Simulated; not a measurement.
# H2Br (doublet): PBE, r2SCAN, PBE0 over a scan of the distance Br1–H2 along a hydrogen transfer, cc-pVDZ

Aim: run H2Br (doublet) with these functionals over a scan of the distance Br1–H2 along a hydrogen transfer, and hold them against the top wave-function level at the same points.

Method: cc-pVDZ, all electrons in the functionals; program: unnamed code, Gaussian basis.

The runs, in order: PBE, r2SCAN, PBE0, at 1.321 Å; 1.421 Å; 1.512 Å; 1.603 Å; 1.694 Å; 1.785 Å; 1.876 Å; 1.967 Å; 2.058 Å.

1 further run of the same task is left out (for a known fault of the program).

## 1. The system

The geometry derives from fragments relaxed apart (PBE0/def2-TZVP) and kept rigid, so it is no stationary point. A hydrogen atom is moved between rigid fragments. No spin-orbit coupling is included. The filled d shell of Br may be among the frozen orbitals whatever the setting's name suggests; the logs give the count.

3 atoms, charge 0, spin multiplicity 2.

Atoms are counted from 1 here; the program's logs count them from 0.

Bond lengths: Br1–H2 1.421 Å.

No dispersion term is added.

The geometry shown and the zero of energy belong to the point 1.421 Å. The yardstick, FCI, and other wave-function levels (R restricted, U unrestricted, valence and pair active spaces) come from earlier runs.

## 2. PBE, 1.321 Å

in.yaml

```yaml
crystal:
  periodic: [false, false, false]
  atoms:
    - {symbol: Br, position_ang: [0.000000, 0.000000, -1.374667]}
    - {symbol: H, position_ang: [0.000000, 0.000000, -0.053667]}
    - {symbol: H, position_ang: [0.000000, 0.000000, 1.428333]}
basis:
  gaussian: {orbitals: cc-pVDZ}
magnetization: {spin_polarized: true, initial_magnetization: 1}
hamiltonian: {xc: {name: PBE}}
output: {orbitals: {seedname: orbitals}}
```

Started as:

```console
$ dft run in.yaml --threads 1 --pin off --events-out ev --progress --plain --max-ram 4096MiB --backend cpu
```

Output (excerpt; [...] marks lines left out):

```text
Functional definition: PBE
  name "PBE"
  cite "Perdew, Burke & Ernzerhof, Phys. Rev. Lett. 77, 3865 (1996) doi:10.1103/PhysRevLett.77.3865"
  parent pbe
[...]
405 factors; integrals over basis functions are off by at most 2.3e-3 eV
[...]
mean field -70064.60692349 eV, -2574.8268129419 hartree, gradient 2.5e-5 eV, S^2 0.750962; 0 other end points of the search recorded, 0 dependent functions left out
reference -70064.60694699 eV, -2574.8268138057 hartree; 19, 18 occupied and 18, 19 virtual orbitals, 405 factors
Total energy: -70064.60694699 eV, -2574.8268138057 hartree
```

Wall time 0.82 s (1 thread of AMD EPYC 7R13, shared host).

From the report: ⟨S²⟩ of the determinant 0.751 (pure doublet: 0.75).

## 3. PBE, 1.421 Å

in.yaml

```yaml
crystal:
  periodic: [false, false, false]
  atoms:
    - {symbol: Br, position_ang: [0.000000, 0.000000, -1.407867]}
    - {symbol: H, position_ang: [0.000000, 0.000000, 0.012733]}
    - {symbol: H, position_ang: [0.000000, 0.000000, 1.395133]}
basis:
  gaussian: {orbitals: cc-pVDZ}
magnetization: {spin_polarized: true, initial_magnetization: 1}
hamiltonian: {xc: {name: PBE}}
output: {orbitals: {seedname: orbitals}}
```

Launched as before.

Output (excerpt; [...] marks lines left out):

```text
Functional definition: PBE
  name "PBE"
  cite "Perdew, Burke & Ernzerhof, Phys. Rev. Lett. 77, 3865 (1996) doi:10.1103/PhysRevLett.77.3865"
  parent pbe
[...]
407 factors; integrals over basis functions are off by at most 1.7e-3 eV
[...]
mean field -70064.89071732 eV, -2574.8372421729 hartree, gradient 2.1e-5 eV, S^2 0.751984; 0 other end points of the search recorded, 0 dependent functions left out
reference -70064.89074034 eV, -2574.8372430187 hartree; 19, 18 occupied and 18, 19 virtual orbitals, 407 factors
Total energy: -70064.89074034 eV, -2574.8372430187 hartree
```

It took 1.3 s on 1 thread of AMD EPYC 7R13, shared host.

From the report: ⟨S²⟩ of the determinant 0.752 (pure doublet: 0.75).

## 4. PBE, 1.512 Å

in.yaml

```yaml
crystal:
  periodic: [false, false, false]
  atoms:
    - {symbol: Br, position_ang: [0.000000, 0.000000, -1.438333]}
    - {symbol: H, position_ang: [0.000000, 0.000000, 0.073667]}
    - {symbol: H, position_ang: [0.000000, 0.000000, 1.364667]}
basis:
  gaussian: {orbitals: cc-pVDZ}
magnetization: {spin_polarized: true, initial_magnetization: 1}
hamiltonian: {xc: {name: PBE}}
output: {orbitals: {seedname: orbitals}}
```

Same command.

Output (excerpt; [...] marks lines left out):

```text
Functional definition: PBE
  name "PBE"
  cite "Perdew, Burke & Ernzerhof, Phys. Rev. Lett. 77, 3865 (1996) doi:10.1103/PhysRevLett.77.3865"
  parent pbe
[...]
405 factors; integrals over basis functions are off by at most 1.2e-3 eV
[...]
mean field -70064.97041130 eV, -2574.8401708727 hartree, gradient 5.3e-5 eV, S^2 0.753650; 0 other end points of the search recorded, 0 dependent functions left out
reference -70064.97043372 eV, -2574.8401716967 hartree; 19, 18 occupied and 18, 19 virtual orbitals, 405 factors
Total energy: -70064.97043372 eV, -2574.8401716967 hartree
```

Wall time 0.73 s (1 thread of AMD EPYC 7R13, shared host).

From the report: ⟨S²⟩ of the determinant 0.754 (pure doublet: 0.75).

From 1.421 Å: -0.080 eV.

## 5. PBE, 1.603 Å

in.yaml

```yaml
crystal:
  periodic: [false, false, false]
  atoms:
    - {symbol: Br, position_ang: [0.000000, 0.000000, -1.468667]}
    - {symbol: H, position_ang: [0.000000, 0.000000, 0.134333]}
    - {symbol: H, position_ang: [0.000000, 0.000000, 1.334333]}
basis:
  gaussian: {orbitals: cc-pVDZ}
magnetization: {spin_polarized: true, initial_magnetization: 1}
hamiltonian: {xc: {name: PBE}}
output: {orbitals: {seedname: orbitals}}
```

Same command.

Output (excerpt; [...] marks lines left out):

```text
Functional definition: PBE
  name "PBE"
  cite "Perdew, Burke & Ernzerhof, Phys. Rev. Lett. 77, 3865 (1996) doi:10.1103/PhysRevLett.77.3865"
  parent pbe
[...]
405 factors; integrals over basis functions are off by at most 1.1e-3 eV
[...]
mean field -70064.99158349 eV, -2574.8409489363 hartree, gradient 2.1e-5 eV, S^2 0.755725; 3 other end points of the search recorded, 0 dependent functions left out
reference -70064.99160516 eV, -2574.8409497324 hartree; 19, 18 occupied and 18, 19 virtual orbitals, 405 factors
Total energy: -70064.99160516 eV, -2574.8409497324 hartree
```

Run time: 2.7 s. Hardware: 1 thread of AMD EPYC 7R13, shared host.

From the report: ⟨S²⟩ of the determinant 0.756 (pure doublet: 0.75).

From 1.421 Å: -0.101 eV.

## 6. PBE, 1.694 Å

in.yaml

```yaml
crystal:
  periodic: [false, false, false]
  atoms:
    - {symbol: Br, position_ang: [0.000000, 0.000000, -1.499000]}
    - {symbol: H, position_ang: [0.000000, 0.000000, 0.195000]}
    - {symbol: H, position_ang: [0.000000, 0.000000, 1.304000]}
basis:
  gaussian: {orbitals: cc-pVDZ}
magnetization: {spin_polarized: true, initial_magnetization: 1}
hamiltonian: {xc: {name: PBE}}
output: {orbitals: {seedname: orbitals}}
```

Same command.

Output (excerpt; [...] marks lines left out):

```text
Functional definition: PBE
  name "PBE"
  cite "Perdew, Burke & Ernzerhof, Phys. Rev. Lett. 77, 3865 (1996) doi:10.1103/PhysRevLett.77.3865"
  parent pbe
[...]
403 factors; integrals over basis functions are off by at most 1.8e-3 eV
[...]
mean field -70065.03096123 eV, -2574.8423960416 hartree, gradient 1.0e-5 eV, S^2 0.756971; 3 other end points of the search recorded, 0 dependent functions left out
reference -70065.03098201 eV, -2574.8423968052 hartree; 19, 18 occupied and 18, 19 virtual orbitals, 403 factors
Total energy: -70065.03098201 eV, -2574.8423968052 hartree
```

It took 1.3 s on 1 thread of AMD EPYC 7R13, shared host.

From the report: ⟨S²⟩ of the determinant 0.757 (pure doublet: 0.75).

From 1.421 Å: -0.140 eV.

## 7. PBE, 1.785 Å

in.yaml

```yaml
crystal:
  periodic: [false, false, false]
  atoms:
    - {symbol: Br, position_ang: [0.000000, 0.000000, -1.529333]}
    - {symbol: H, position_ang: [0.000000, 0.000000, 0.255667]}
    - {symbol: H, position_ang: [0.000000, 0.000000, 1.273667]}
basis:
  gaussian: {orbitals: cc-pVDZ}
magnetization: {spin_polarized: true, initial_magnetization: 1}
hamiltonian: {xc: {name: PBE}}
output: {orbitals: {seedname: orbitals}}
```

Launched as before.

Output (excerpt; [...] marks lines left out):

```text
Functional definition: PBE
  name "PBE"
  cite "Perdew, Burke & Ernzerhof, Phys. Rev. Lett. 77, 3865 (1996) doi:10.1103/PhysRevLett.77.3865"
  parent pbe
[...]
403 factors; integrals over basis functions are off by at most 1.9e-3 eV
[...]
mean field -70065.12356037 eV, -2574.8457989973 hartree, gradient 2.4e-5 eV, S^2 0.756285; 4 other end points of the search recorded, 0 dependent functions left out
reference -70065.12358032 eV, -2574.8457997304 hartree; 19, 18 occupied and 18, 19 virtual orbitals, 403 factors
Total energy: -70065.12358032 eV, -2574.8457997304 hartree
```

Run time: 2 s. Hardware: 1 thread of AMD EPYC 7R13, shared host.

From the report: ⟨S²⟩ of the determinant 0.756 (pure doublet: 0.75).

From 1.421 Å: -0.233 eV.

## 8. PBE, 1.876 Å

in.yaml

```yaml
crystal:
  periodic: [false, false, false]
  atoms:
    - {symbol: Br, position_ang: [0.000000, 0.000000, -1.559667]}
    - {symbol: H, position_ang: [0.000000, 0.000000, 0.316333]}
    - {symbol: H, position_ang: [0.000000, 0.000000, 1.243333]}
basis:
  gaussian: {orbitals: cc-pVDZ}
magnetization: {spin_polarized: true, initial_magnetization: 1}
hamiltonian: {xc: {name: PBE}}
output: {orbitals: {seedname: orbitals}}
```

Same command.

Output (excerpt; [...] marks lines left out):

```text
Functional definition: PBE
  name "PBE"
  cite "Perdew, Burke & Ernzerhof, Phys. Rev. Lett. 77, 3865 (1996) doi:10.1103/PhysRevLett.77.3865"
  parent pbe
[...]
401 factors; integrals over basis functions are off by at most 1.9e-3 eV
[...]
mean field -70065.25412198 eV, -2574.8505970476 hartree, gradient 2.3e-5 eV, S^2 0.754380; 4 other end points of the search recorded, 0 dependent functions left out
reference -70065.25414140 eV, -2574.8505977616 hartree; 19, 18 occupied and 18, 19 virtual orbitals, 401 factors
Total energy: -70065.25414140 eV, -2574.8505977616 hartree
```

Run time: 1.3 s. Hardware: 1 thread of AMD EPYC 7R13, shared host.

From the report: ⟨S²⟩ of the determinant 0.754 (pure doublet: 0.75).

From 1.421 Å: -0.363 eV.

## 9. PBE, 1.967 Å

in.yaml

```yaml
crystal:
  periodic: [false, false, false]
  atoms:
    - {symbol: Br, position_ang: [0.000000, 0.000000, -1.590000]}
    - {symbol: H, position_ang: [0.000000, 0.000000, 0.377000]}
    - {symbol: H, position_ang: [0.000000, 0.000000, 1.213000]}
basis:
  gaussian: {orbitals: cc-pVDZ}
magnetization: {spin_polarized: true, initial_magnetization: 1}
hamiltonian: {xc: {name: PBE}}
output: {orbitals: {seedname: orbitals}}
```

Launched as before.

Output (excerpt; [...] marks lines left out):

```text
Functional definition: PBE
  name "PBE"
  cite "Perdew, Burke & Ernzerhof, Phys. Rev. Lett. 77, 3865 (1996) doi:10.1103/PhysRevLett.77.3865"
  parent pbe
[...]
401 factors; integrals over basis functions are off by at most 1.7e-3 eV
[...]
mean field -70065.35928513 eV, -2574.8544617222 hartree, gradient 1.6e-5 eV, S^2 0.752688; 4 other end points of the search recorded, 0 dependent functions left out
reference -70065.35930443 eV, -2574.8544624315 hartree; 19, 18 occupied and 18, 19 virtual orbitals, 401 factors
Total energy: -70065.35930443 eV, -2574.8544624315 hartree
```

It took 1.3 s on 1 thread of AMD EPYC 7R13, shared host.

From the report: ⟨S²⟩ of the determinant 0.753 (pure doublet: 0.75).

From 1.421 Å: -0.469 eV.

## 10. PBE, 2.058 Å

in.yaml

```yaml
crystal:
  periodic: [false, false, false]
  atoms:
    - {symbol: Br, position_ang: [0.000000, 0.000000, -1.620333]}
    - {symbol: H, position_ang: [0.000000, 0.000000, 0.437667]}
    - {symbol: H, position_ang: [0.000000, 0.000000, 1.182667]}
basis:
  gaussian: {orbitals: cc-pVDZ}
magnetization: {spin_polarized: true, initial_magnetization: 1}
hamiltonian: {xc: {name: PBE}}
output: {orbitals: {seedname: orbitals}}
```

The command is unchanged.

Output (excerpt; [...] marks lines left out):

```text
Functional definition: PBE
  name "PBE"
  cite "Perdew, Burke & Ernzerhof, Phys. Rev. Lett. 77, 3865 (1996) doi:10.1103/PhysRevLett.77.3865"
  parent pbe
[...]
401 factors; integrals over basis functions are off by at most 1.4e-3 eV
[...]
mean field -70065.33244292 eV, -2574.8534752892 hartree, gradient 1.1e-5 eV, S^2 0.751723; 4 other end points of the search recorded, 0 dependent functions left out
reference -70065.33246239 eV, -2574.8534760047 hartree; 19, 18 occupied and 18, 19 virtual orbitals, 401 factors
Total energy: -70065.33246239 eV, -2574.8534760047 hartree
```

Run time: 1.2 s. Hardware: 1 thread of AMD EPYC 7R13, shared host.

From the report: ⟨S²⟩ of the determinant 0.752 (pure doublet: 0.75).

From 1.421 Å: -0.442 eV.

## 11. r2SCAN, 1.321 Å

in.yaml

```yaml
crystal:
  periodic: [false, false, false]
  atoms:
    - {symbol: Br, position_ang: [0.000000, 0.000000, -1.374667]}
    - {symbol: H, position_ang: [0.000000, 0.000000, -0.053667]}
    - {symbol: H, position_ang: [0.000000, 0.000000, 1.428333]}
basis:
  gaussian: {orbitals: cc-pVDZ}
magnetization: {spin_polarized: true, initial_magnetization: 1}
hamiltonian: {xc: {name: r2SCAN}}
```

The command is unchanged.

Output (excerpt; [...] marks lines left out):

```text
Functional definition: r2SCAN
  name "r2SCAN"
  cite "Furness, Kaplan, Ning, Perdew & Sun, J. Phys. Chem. Lett. 11, 8208 (2020) doi:10.1021/acs.jpclett.0c02405"
  cite "Furness, Kaplan, Ning, Perdew & Sun, J. Phys. Chem. Lett. 11, 9248 (2020) doi:10.1021/acs.jpclett.0c03077"
  parent r2scan
[...]
405 factors; integrals over basis functions are off by at most 2.3e-3 eV
[...]
mean field -70074.88318907 eV, -2575.2044587367 hartree, gradient 3.3e-5 eV, S^2 0.751457; 0 other end points of the search recorded, 0 dependent functions left out
reference -70074.88319648 eV, -2575.2044590089 hartree; 19, 18 occupied and 18, 19 virtual orbitals, 405 factors
Total energy: -70074.88319648 eV, -2575.2044590089 hartree
```

It took 1.5 s on 1 thread of AMD EPYC 7R13, shared host.

From the report: ⟨S²⟩ of the determinant 0.751 (pure doublet: 0.75).

## 12. r2SCAN, 1.421 Å

in.yaml

```yaml
crystal:
  periodic: [false, false, false]
  atoms:
    - {symbol: Br, position_ang: [0.000000, 0.000000, -1.407867]}
    - {symbol: H, position_ang: [0.000000, 0.000000, 0.012733]}
    - {symbol: H, position_ang: [0.000000, 0.000000, 1.395133]}
basis:
  gaussian: {orbitals: cc-pVDZ}
magnetization: {spin_polarized: true, initial_magnetization: 1}
hamiltonian: {xc: {name: r2SCAN}}
```

The command is unchanged.

Output (excerpt; [...] marks lines left out):

```text
Functional definition: r2SCAN
  name "r2SCAN"
  cite "Furness, Kaplan, Ning, Perdew & Sun, J. Phys. Chem. Lett. 11, 8208 (2020) doi:10.1021/acs.jpclett.0c02405"
  cite "Furness, Kaplan, Ning, Perdew & Sun, J. Phys. Chem. Lett. 11, 9248 (2020) doi:10.1021/acs.jpclett.0c03077"
  parent r2scan
[...]
407 factors; integrals over basis functions are off by at most 1.7e-3 eV
[...]
mean field -70075.14987197 eV, -2575.2142591522 hartree, gradient 4.8e-5 eV, S^2 0.752975; 0 other end points of the search recorded, 0 dependent functions left out
reference -70075.14987931 eV, -2575.2142594220 hartree; 19, 18 occupied and 18, 19 virtual orbitals, 407 factors
Total energy: -70075.14987931 eV, -2575.2142594220 hartree
```

It took 1.8 s on 1 thread of AMD EPYC 7R13, shared host.

From the report: ⟨S²⟩ of the determinant 0.753 (pure doublet: 0.75).

[end of part 1 of 3]
